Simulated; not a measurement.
## Molecular dynamics of Na$_{3}$Ce$_{4}$S$_{8}$, charge -1

Input:

```yaml
accuracy: low
crystal:
  lattice:
    - [5.71614, 0.0, 0.0]
    - [0.0, 5.71614, 0.0]
    - [0.0, 0.0, 11.935568]
  atoms:
    - { symbol: Na, position: [-0.03756872, -0.03626282, -0.02191813] }
    - { symbol: Na, position: [-0.01455716, 0.45191505, 0.24314595] }
    - { symbol: Ce, position: [0.49925219, 0.04025977, 0.26256958] }
    - { symbol: Ce, position: [0.03351591, -0.01374886, 0.50573173] }
    - { symbol: S, position: [-0.04765497, -0.03772938, 0.7381776] }
    - { symbol: S, position: [0.52985052, -0.06116076, 0.49282811] }
    - { symbol: S, position: [0.01376136, -0.03724677, 0.26934861] }
    - { symbol: S, position: [0.45154589, 0.04533034, 0.02471214] }
    - { symbol: Na, position: [0.48595463, 0.04094622, 0.71832026] }
    - { symbol: Ce, position: [0.00277435, 0.47391036, 0.74472024] }
    - { symbol: Ce, position: [0.49017729, 0.5246383, -0.00792515] }
    - { symbol: S, position: [0.52470512, 0.50708279, 0.22125591] }
    - { symbol: S, position: [-0.03093879, 0.49319255, 0.97858104] }
    - { symbol: S, position: [0.50933126, 0.54487621, 0.76754584] }
    - { symbol: S, position: [-0.01555626, 0.46725655, 0.52862648] }
total_charge: -1
basis:
  ecutwfc: 420.0
kpoints:
  mp_grid: { grid: [2, 2, 1] }
hamiltonian:
  xc: pbe
scf:
  occupations: { method: fermi_dirac, width: 0.05 }
  lower_state_search: "off"
md:
  timestep: 3.0
  n_steps: 160
  ensemble: nve
  temperature: 800.0
  initial_velocities: maxwell_boltzmann
  seed: 688717
```

Launched with:

```bash
$ dft run input.yaml --threads 1 --pin off --max-ram 3072MiB --backend cpu --events-out ev --progress --plain --runs-dir out
```

It goes on from the last frame of an earlier run, with new velocities.

Output, in part (step lines):

```
md step     0: t =     0.00 fs  T =   800.0 K  F+E_penalty+E_count = -37995.17335031 eV  E_kin = 1.447712 eV  conserved = -37993.72563832 eV  (26 SCF iters)
md step     1: t =     3.00 fs  T =   813.9 K  F+E_penalty+E_count = -37995.19860270 eV  E_kin = 1.472901 eV  conserved = -37993.72570175 eV  (17 SCF iters)
md step     2: t =     6.00 fs  T =   822.3 K  F+E_penalty+E_count = -37995.21383769 eV  E_kin = 1.488120 eV  conserved = -37993.72571764 eV  (16 SCF iters)
md step     3: t =     9.00 fs  T =   825.1 K  F+E_penalty+E_count = -37995.21884469 eV  E_kin = 1.493163 eV  conserved = -37993.72568149 eV  (16 SCF iters)
md step     4: t =    12.00 fs  T =   822.6 K  F+E_penalty+E_count = -37995.21421563 eV  E_kin = 1.488621 eV  conserved = -37993.72559511 eV  (16 SCF iters)
md step     5: t =    15.00 fs  T =   815.5 K  F+E_penalty+E_count = -37995.20131766 eV  E_kin = 1.475850 eV  conserved = -37993.72546735 eV  (8 SCF iters)
md step     6: t =    18.00 fs  T =   805.0 K  F+E_penalty+E_count = -37995.18214752 eV  E_kin = 1.456832 eV  conserved = -37993.72531532 eV  (7 SCF iters)
md step     7: t =    21.00 fs  T =   792.4 K  F+E_penalty+E_count = -37995.15906670 eV  E_kin = 1.433905 eV  conserved = -37993.72516163 eV  (7 SCF iters)
[... lines left out ...]
md step   160: t =   480.00 fs  T =   777.3 K  F+E_penalty+E_count = -37995.13281839 eV  E_kin = 1.406614 eV  conserved = -37993.72620418 eV  (17 SCF iters)
```

The steps, from the saved trajectory:

| time (fs) | T (K) | potential energy less start (eV) | conserved less start (meV/atom) |
| --- | --- | --- | --- |
| 0.0 | 800 | 0.000 | 0.00 |
| 15.0 | 816 | -0.028 | 0.01 |
| 30.0 | 753 | 0.085 | 0.05 |
| 45.0 | 714 | 0.156 | 0.04 |
| 60.0 | 690 | 0.199 | 0.03 |
| 75.0 | 649 | 0.274 | 0.04 |
| 90.0 | 603 | 0.357 | 0.06 |
| 105.0 | 606 | 0.351 | 0.03 |
| 120.0 | 601 | 0.361 | 0.03 |
| 135.0 | 572 | 0.413 | 0.05 |
| 150.0 | 581 | 0.397 | 0.04 |
| 165.0 | 631 | 0.307 | 0.04 |
| 180.0 | 705 | 0.172 | 0.03 |
| 195.0 | 759 | 0.075 | 0.02 |
| 210.0 | 767 | 0.059 | 0.02 |
| 225.0 | 743 | 0.103 | 0.05 |
| 240.0 | 748 | 0.095 | 0.05 |
| 255.0 | 783 | 0.031 | 0.00 |
| 270.0 | 724 | 0.138 | 0.02 |
| 285.0 | 637 | 0.295 | 0.08 |
| 300.0 | 669 | 0.237 | 0.04 |
| 315.0 | 739 | 0.111 | 0.01 |
| 330.0 | 737 | 0.113 | -0.02 |
| 345.0 | 611 | 0.343 | 0.04 |
| 360.0 | 534 | 0.482 | 0.11 |
| 375.0 | 677 | 0.224 | 0.03 |
| 390.0 | 830 | -0.054 | -0.01 |
| 405.0 | 833 | -0.059 | -0.01 |
| 420.0 | 673 | 0.229 | 0.02 |
| 435.0 | 488 | 0.567 | 0.12 |
| 450.0 | 546 | 0.461 | 0.08 |
| 465.0 | 754 | 0.082 | -0.04 |
| 480.0 | 777 | 0.041 | -0.04 |

All steps were run. The conserved energy stayed within 0.13 meV per atom of its start (net change -0.038 meV per atom), so the integration is sound. A run of 0.48 ps of so small a system gives no equilibrium averages. Limits of this set-up: coarse k mesh, magnetic elements without spin, low accuracy level, charged cell in a uniform background, uncorrected.

Mean squared displacements from the first frame to the last, about the centre of mass: Na 0.35 Å², Ce 0.18 Å², S 0.29 Å².

Last frame:

```xyz
15
Lattice="5.7161 0.0000 0.0000 0.0000 5.7161 0.0000 0.0000 0.0000 11.9356" Properties=species:S:1:pos:R:3
Na 0.582 -0.013 0.188
Na 0.050 2.876 3.052
Ce 2.744 -0.174 3.010
Ce -0.204 0.128 6.016
S -0.214 0.179 8.753
S 2.855 0.493 5.714
S -0.129 -0.111 3.244
S 3.311 -0.194 0.300
Na 2.824 0.005 8.557
Ce 0.115 3.059 8.891
Ce 2.898 2.571 0.048
S 2.835 2.749 2.710
S 0.169 3.020 11.520
S 2.935 2.768 9.240
S -0.044 3.091 6.090
```

The run took 22 min on 1 thread of Arm Neoverse V1 (shared host), peak memory 0.74 GiB.
